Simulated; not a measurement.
# AlInSb2: freezing in a mode, part 2 of 2

The task, for AlInSb2: freeze in mode 10 at growing amplitude.

DFT r2SCAN, scalar-relativistic, plane waves, PAW. Earlier steps stand in the parts before.

## 8. At x = 0.105 Å

Contents of input.yaml:

```yaml
crystal:
  lattice:
    - [4.50616554, 0.0, 0.0]
    - [0.0, 4.50616554, 0.0]
    - [0.0, 0.0, 6.34882299]
  atoms:
    - { symbol: Al, position: [0.0, 0.0233014076, 0.0] }
    - { symbol: In, position: [0.5, 0.5006804048, 0.5] }
    - { symbol: Sb, position: [0.0, 0.4948983233, 0.23336537] }
    - { symbol: Sb, position: [0.5, -0.0007034362, 0.76663463] }
basis:
  ecutwfc: 500
kpoints:
  mp_grid: { grid: [6, 6, 4] }
hamiltonian:
  xc: r2scan
scf:
  occupations: { method: gaussian, width: 0.05 }
output:
  forces: true
  stress: true
  eigenvalues: true
```

Run with:

```sh
> dft run input.yaml --threads 2 --pin off --max-ram 5120MiB --backend cpu --events-out ev --progress --plain --runs-dir out
```

Log, shortened:

```text
Warning: RAYON_NUM_THREADS=2 ignored (pool sized by the plan → 2); use --threads N
[...]
Pseudopotentials: kind: paw
Pseudopotential: Al, paw, valence charge 3, recommended cutoff 500 eV (meta_gga), Al.paw
Pseudopotential: In, paw, valence charge 13, recommended cutoff 500 eV (meta_gga), In.paw
Pseudopotential: Sb, paw, valence charge 15, recommended cutoff 500 eV (meta_gga), Sb.paw
Functional definition: r2SCAN
[...]
Crystal: 4 atoms, lattice volume = 128.916 Å³
Basis set: ecut = 500 eV, 3299 PW (Γ), exchange–correlation on 144×144×192 points (64 copies of the dense FFT grid, shifted against one another)
Bands: 28, of which v1, the nominal top of the filled ones, is band 23 counted from 1 (22 counted from 0)
Symmetry: 2 space group operations
Space group: Pm (ITA 6), of the structure as read, at distance tolerance 5.1e-5 Å
k-points: 56 of 144 (time reversal used)
[...]
SCF iter   1: F=—  HF=-19151.392895 eV  |F-HF|=—  |Δ(HF+E_count)|=         —  Δρ=5.05e-3  dr2=2.57e-2  dr2_τ=1.25e-2  ethr=1.77e-3  ⟨swp⟩=8.0  Hψ=7917  notcnv=0
[...]
SCF iter   6: F=-19151.412824 eV  HF=-19151.412824 eV  |F-HF|=4.63e-8  |Δ(HF+E_count)|=   6.80e-7  Δρ=8.20e-6  dr2=7.44e-8  dr2_τ=2.06e-9  ethr=2.17e-10  ⟨swp⟩=5.9  Hψ=7831  notcnv=0
[...]
SCF converged after 6 iterations
Free energy (F): -19151.412824 eV
[...]
E sigma→0 (E₀):  -19151.412824 eV
Fermi energy:    6.922270 eV
[...]
--- Forces (eV/Å), atoms counted from 1 ---
  atom   1  Al     0.00000000    -0.90158972    -0.14214535
  atom   2  In     0.00000000    -0.11011490    -0.00441240
  atom   3  Sb     0.00000000     0.88933340     0.10343748
  atom   4  Sb     0.00000000     0.12236525     0.04312123
[...]
--- Stress (GPa, compression-positive) ---
       -0.204365       0.000000       0.000000
        0.000000       0.186958       1.097963
        0.000000       1.097959       0.179436
  P = ⅓ Tr σ = 0.0540 GPa (0.540 kbar)
--- Band table (eV; the first three rows and the last of 56) ---
[... band rows left out ...]
[...]
```

Run time: 16 s. Hardware: 2 threads of Intel Xeon Platinum 8488C (Sapphire Rapids), shared host; peak memory 0.73 GiB.

## 9. Point x = 0.075 Å

Contents of input.yaml:

```yaml
crystal:
  lattice:
    - [4.50616554, 0.0, 0.0]
    - [0.0, 4.50616554, 0.0]
    - [0.0, 0.0, 6.34882299]
  atoms:
    - { symbol: Al, position: [0.0, 0.0166438626, 0.0] }
    - { symbol: In, position: [0.5, 0.5004860034, 0.5] }
    - { symbol: Sb, position: [0.0, 0.4963559452, 0.23336537] }
    - { symbol: Sb, position: [0.5, -0.0005024544, 0.76663463] }
basis:
  ecutwfc: 500
kpoints:
  mp_grid: { grid: [6, 6, 4] }
hamiltonian:
  xc: r2scan
scf:
  occupations: { method: gaussian, width: 0.05 }
output:
  forces: true
  stress: true
  eigenvalues: true
  write_density: true
  write_potential: true
  elf: true
  volumetric_format: npy
```

Run with:

```sh
> dft run input.yaml --threads 2 --pin off --max-ram 5120MiB --backend cpu --events-out ev --progress --plain --runs-dir out
```

Log, shortened:

```text
Warning: RAYON_NUM_THREADS=2 ignored (pool sized by the plan → 2); use --threads N
[...]
[... 5 set-up lines as earlier in the session ...]
[...]
Crystal: 4 atoms, lattice volume = 128.916 Å³
Basis set: ecut = 500 eV, 3299 PW (Γ), exchange–correlation on 144×144×192 points (64 copies of the dense FFT grid, shifted against one another)
Bands: 28, of which v1, the nominal top of the filled ones, is band 23 counted from 1 (22 counted from 0)
[... 2 set-up lines as earlier in the session ...]
k-points: 56 of 144 (time reversal used)
[...]
SCF iter   1: F=—  HF=-19151.421188 eV  |F-HF|=—  |Δ(HF+E_count)|=         —  Δρ=5.05e-3  dr2=2.57e-2  dr2_τ=1.24e-2  ethr=1.77e-3  ⟨swp⟩=8.0  Hψ=7900  notcnv=0
[...]
SCF iter   6: F=-19151.441126 eV  HF=-19151.441126 eV  |F-HF|=4.65e-8  |Δ(HF+E_count)|=   7.11e-7  Δρ=8.20e-6  dr2=7.33e-8  dr2_τ=1.97e-9  ethr=2.17e-10  ⟨swp⟩=13.1  Hψ=12818  notcnv=0
[...]
SCF converged after 6 iterations
Free energy (F): -19151.441126 eV
[...]
E sigma→0 (E₀):  -19151.441126 eV
Fermi energy:    6.907622 eV
[...]
--- Forces (eV/Å), atoms counted from 1 ---
  atom   1  Al     0.00000000    -0.64086401    -0.07228140
  atom   2  In     0.00000000    -0.07894845    -0.00225527
  atom   3  Sb     0.00000000     0.63262807     0.04166852
  atom   4  Sb     0.00000000     0.08718043     0.03286920
[...]
--- Stress (GPa, compression-positive) ---
       -0.177851       0.000000       0.000000
        0.000000       0.022000       0.777394
        0.000000       0.777391       0.081769
  P = ⅓ Tr σ = -0.0247 GPa (-0.247 kbar)
--- Band table (eV; the first three rows and the last of 56) ---
[... band rows left out ...]
[...]
```

Run time: 19 s. Hardware: 2 threads of Intel Xeon Platinum 8488C (Sapphire Rapids), shared host; peak memory 0.73 GiB.

Density in a lattice plane of the grid's cell (edges 4.51 and 6.35 Å, at 0.017 of the third edge), which holds Al and Sb.

Ten even steps from ' ' (0.01 e/Å³) to '@' (18.83 e/Å³):
```
                                    
                                    
                ..::..              
              ::++##++::            
              ::##@@##::            
              ..::==::..            
                                    
                                    
                                    
                                    
                                    
                                    
                                    
                                    
                                    
                                    
                                    
                                    
                                    
                                    
```
Columns run along the first of these edges and rows up along the second, over one cell in 18 and 20 even steps from the bottom left corner. Atoms in the plane (fractional): Al at (0.00, 0.00), Sb at (0.50, 0.77).

ELF in the same plane.

Values, 12 rows by 8 columns:
```
0.07 0.75 0.88 0.53 0.37 0.53 0.88 0.75
0.44 0.81 0.69 0.23 0.04 0.23 0.69 0.81
0.24 0.57 0.49 0.12 0.00 0.12 0.49 0.57
0.06 0.29 0.49 0.32 0.18 0.32 0.49 0.29
0.02 0.09 0.40 0.52 0.48 0.52 0.40 0.09
0.01 0.02 0.12 0.35 0.45 0.35 0.12 0.02
0.02 0.02 0.02 0.06 0.10 0.06 0.02 0.02
0.07 0.05 0.02 0.02 0.02 0.02 0.02 0.05
0.27 0.19 0.07 0.02 0.01 0.02 0.07 0.19
0.48 0.39 0.17 0.05 0.02 0.05 0.17 0.39
0.07 0.19 0.33 0.24 0.19 0.24 0.33 0.19
0.25 0.11 0.75 0.66 0.57 0.66 0.75 0.11
```
Columns run along the first of these edges and rows up along the second, over one cell in 8 and 12 even steps from the bottom left corner. Atoms in the plane (fractional): Al at (0.00, 0.00), Sb at (0.50, 0.77).

Both are smooth fields of the valence electrons: close to the nuclei they are not physical.

Maxima of ELF outside the ion cores: 0.92 on the Al–Sb line, 1.1 Å from Al; 0.69 on the Sb–In line, 1.3 Å from Sb.

## 10. x = 0.045 Å

Contents of input.yaml:

```yaml
crystal:
  lattice:
    - [4.50616554, 0.0, 0.0]
    - [0.0, 4.50616554, 0.0]
    - [0.0, 0.0, 6.34882299]
  atoms:
    - { symbol: Al, position: [0.0, 0.0099863175, 0.0] }
    - { symbol: In, position: [0.5, 0.5002916021, 0.5] }
    - { symbol: Sb, position: [0.0, 0.4978135671, 0.23336537] }
    - { symbol: Sb, position: [0.5, -0.0003014727, 0.76663463] }
basis:
  ecutwfc: 500
kpoints:
  mp_grid: { grid: [6, 6, 4] }
hamiltonian:
  xc: r2scan
scf:
  occupations: { method: gaussian, width: 0.05 }
output:
  forces: true
  stress: true
  eigenvalues: true
```

Run with:

```sh
> dft run input.yaml --threads 2 --pin off --max-ram 5120MiB --backend cpu --events-out ev --progress --plain --runs-dir out
```

Log, shortened:

```text
[...]
SCF converged after 6 iterations
Free energy (F): -19151.459920 eV
[...]
E sigma→0 (E₀):  -19151.459920 eV
Fermi energy:    6.893977 eV
[...]
--- Forces (eV/Å), atoms counted from 1 ---
  atom   1  Al     0.00000000    -0.38326565    -0.02596304
  atom   2  In     0.00000000    -0.04748718    -0.00081290
  atom   3  Sb     0.00000000     0.37853192     0.00077987
  atom   4  Sb     0.00000000     0.05221808     0.02599604
[...]
--- Stress (GPa, compression-positive) ---
       -0.160114       0.000000       0.000000
        0.000000      -0.088126       0.463692
        0.000000       0.463690       0.017184
  P = ⅓ Tr σ = -0.0770 GPa (-0.770 kbar)
--- Band table (eV; the first three rows and the last of 56) ---
  k-point 0: bands = ["-22.6669", "-22.6661", "-22.6635", "-22.6610", "-22.6492", "-22.6467", "-22.6371", "-22.6356", "-22.6349", "-22.6321", "-8.5940", "-8.5265", "-8.5264", "-8.4687", "-8.4610", "-4.5887", "-2.5612", "0.6236", "4.0671", "4.0697", "6.2443", "6.4145", "6.4361", "7.3518", [...]
[...]
```

Run time: 15 s. Hardware: 2 threads of Intel Xeon Platinum 8488C (Sapphire Rapids), shared host; peak memory 0.72 GiB.

## 11. x = 0.015 Å

Contents of input.yaml:

```yaml
crystal:
  lattice:
    - [4.50616554, 0.0, 0.0]
    - [0.0, 4.50616554, 0.0]
    - [0.0, 0.0, 6.34882299]
  atoms:
    - { symbol: Al, position: [0.0, 0.0033287725, 0.0] }
    - { symbol: In, position: [0.5, 0.5000972007, 0.5] }
    - { symbol: Sb, position: [0.0, 0.499271189, 0.23336537] }
    - { symbol: Sb, position: [0.5, -0.0001004909, 0.76663463] }
basis:
  ecutwfc: 500
kpoints:
  mp_grid: { grid: [6, 6, 4] }
hamiltonian:
  xc: r2scan
scf:
  occupations: { method: gaussian, width: 0.05 }
output:
  forces: true
  stress: true
  eigenvalues: true
```

Run with:

```sh
> dft run input.yaml --threads 2 --pin off --max-ram 5120MiB --backend cpu --events-out ev --progress --plain --runs-dir out
```

Log, shortened:

```text
Warning: RAYON_NUM_THREADS=2 ignored (pool sized by the plan → 2); use --threads N
[...]
[... 5 set-up lines as earlier in the session ...]
[...]
Crystal: 4 atoms, lattice volume = 128.916 Å³
Basis set: ecut = 500 eV, 3299 PW (Γ), exchange–correlation on 144×144×192 points (64 copies of the dense FFT grid, shifted against one another)
Bands: 28, of which v1, the nominal top of the filled ones, is band 23 counted from 1 (22 counted from 0)
[... 2 set-up lines as earlier in the session ...]
k-points: 56 of 144 (time reversal used)
[...]
SCF iter   1: F=—  HF=-19151.449305 eV  |F-HF|=—  |Δ(HF+E_count)|=         —  Δρ=5.04e-3  dr2=2.57e-2  dr2_τ=1.23e-2  ethr=1.77e-3  ⟨swp⟩=7.9  Hψ=7882  notcnv=0
[...]
SCF iter   6: F=-19151.469295 eV  HF=-19151.469295 eV  |F-HF|=4.64e-8  |Δ(HF+E_count)|=   7.11e-7  Δρ=8.17e-6  dr2=7.22e-8  dr2_τ=1.94e-9  ethr=2.17e-10  ⟨swp⟩=5.8  Hψ=7839  notcnv=0
[...]
SCF converged after 6 iterations
Free energy (F): -19151.469295 eV
[...]
E sigma→0 (E₀):  -19151.469295 eV
Fermi energy:    6.885073 eV
[...]
--- Forces (eV/Å), atoms counted from 1 ---
  atom   1  Al     0.00000000    -0.12754661    -0.00288038
  atom   2  In     0.00000000    -0.01584894    -0.00009067
  atom   3  Sb     0.00000000     0.12600299    -0.01957643
  atom   4  Sb     0.00000000     0.01739082     0.02254829
[...]
--- Stress (GPa, compression-positive) ---
       -0.151225       0.000000       0.000000
        0.000000      -0.143225       0.154107
        0.000000       0.154106      -0.014945
  P = ⅓ Tr σ = -0.1031 GPa (-1.031 kbar)
--- Band table (eV; the first three rows and the last of 56) ---
[... band rows left out ...]
[...]
```

It took 14 s on 2 threads of Intel Xeon Platinum 8488C (Sapphire Rapids), shared host; peak memory 0.74 GiB.

## 12. All points together

Collected from the runs (energy zero: the undisturbed cell):

| x (Å) | ΔE (meV/cell) | force along the mode (eV/Å) | pressure (GPa) | gap on the mesh (eV) |
| --- | --- | --- | --- | --- |
| -0.120 | 75.4 | 1.264 | 0.1 | 0.84 |
| -0.060 | 18.8 | 0.626 | -0.1 | 0.90 |
| 0.000 | 0.0 | 0.000 | -0.1 | 0.94 |
| 0.015 | 1.2 | -0.156 | -0.1 | 0.93 |
| 0.030 | 4.7 | -0.312 | -0.1 | 0.93 |
| 0.045 | 10.5 | -0.469 | -0.1 | 0.92 |
| 0.075 | 29.3 | -0.784 | 0.0 | 0.89 |
| 0.090 | 42.3 | -0.943 | 0.0 | 0.87 |
| 0.105 | 57.6 | -1.103 | 0.1 | 0.86 |

Not run, since symmetry makes them alike: 0.120 repeats -0.120, -0.090 repeats 0.090, 0.060 repeats -0.060, -0.030 repeats 0.030. Energy, pressure and gap are the same there.

## 13. Outcome

The summary covers parts 1 to 2.

```
                                          quantity     value
                   harmonic wavenumber of the mode  293 cm⁻¹
the same from the force at an amplitude of 0.015 Å  293 cm⁻¹
```

In words: The force at the smallest amplitude gives 293 cm⁻¹ against 293 cm⁻¹ from the phonon run, so the curve is close to a parabola there. The undisturbed cell stays the lowest of the sampled points. The gap on the mesh stays between 0.84 and 0.94 eV. These runs have no spin-orbit coupling; with Sb it would split and shift bands.
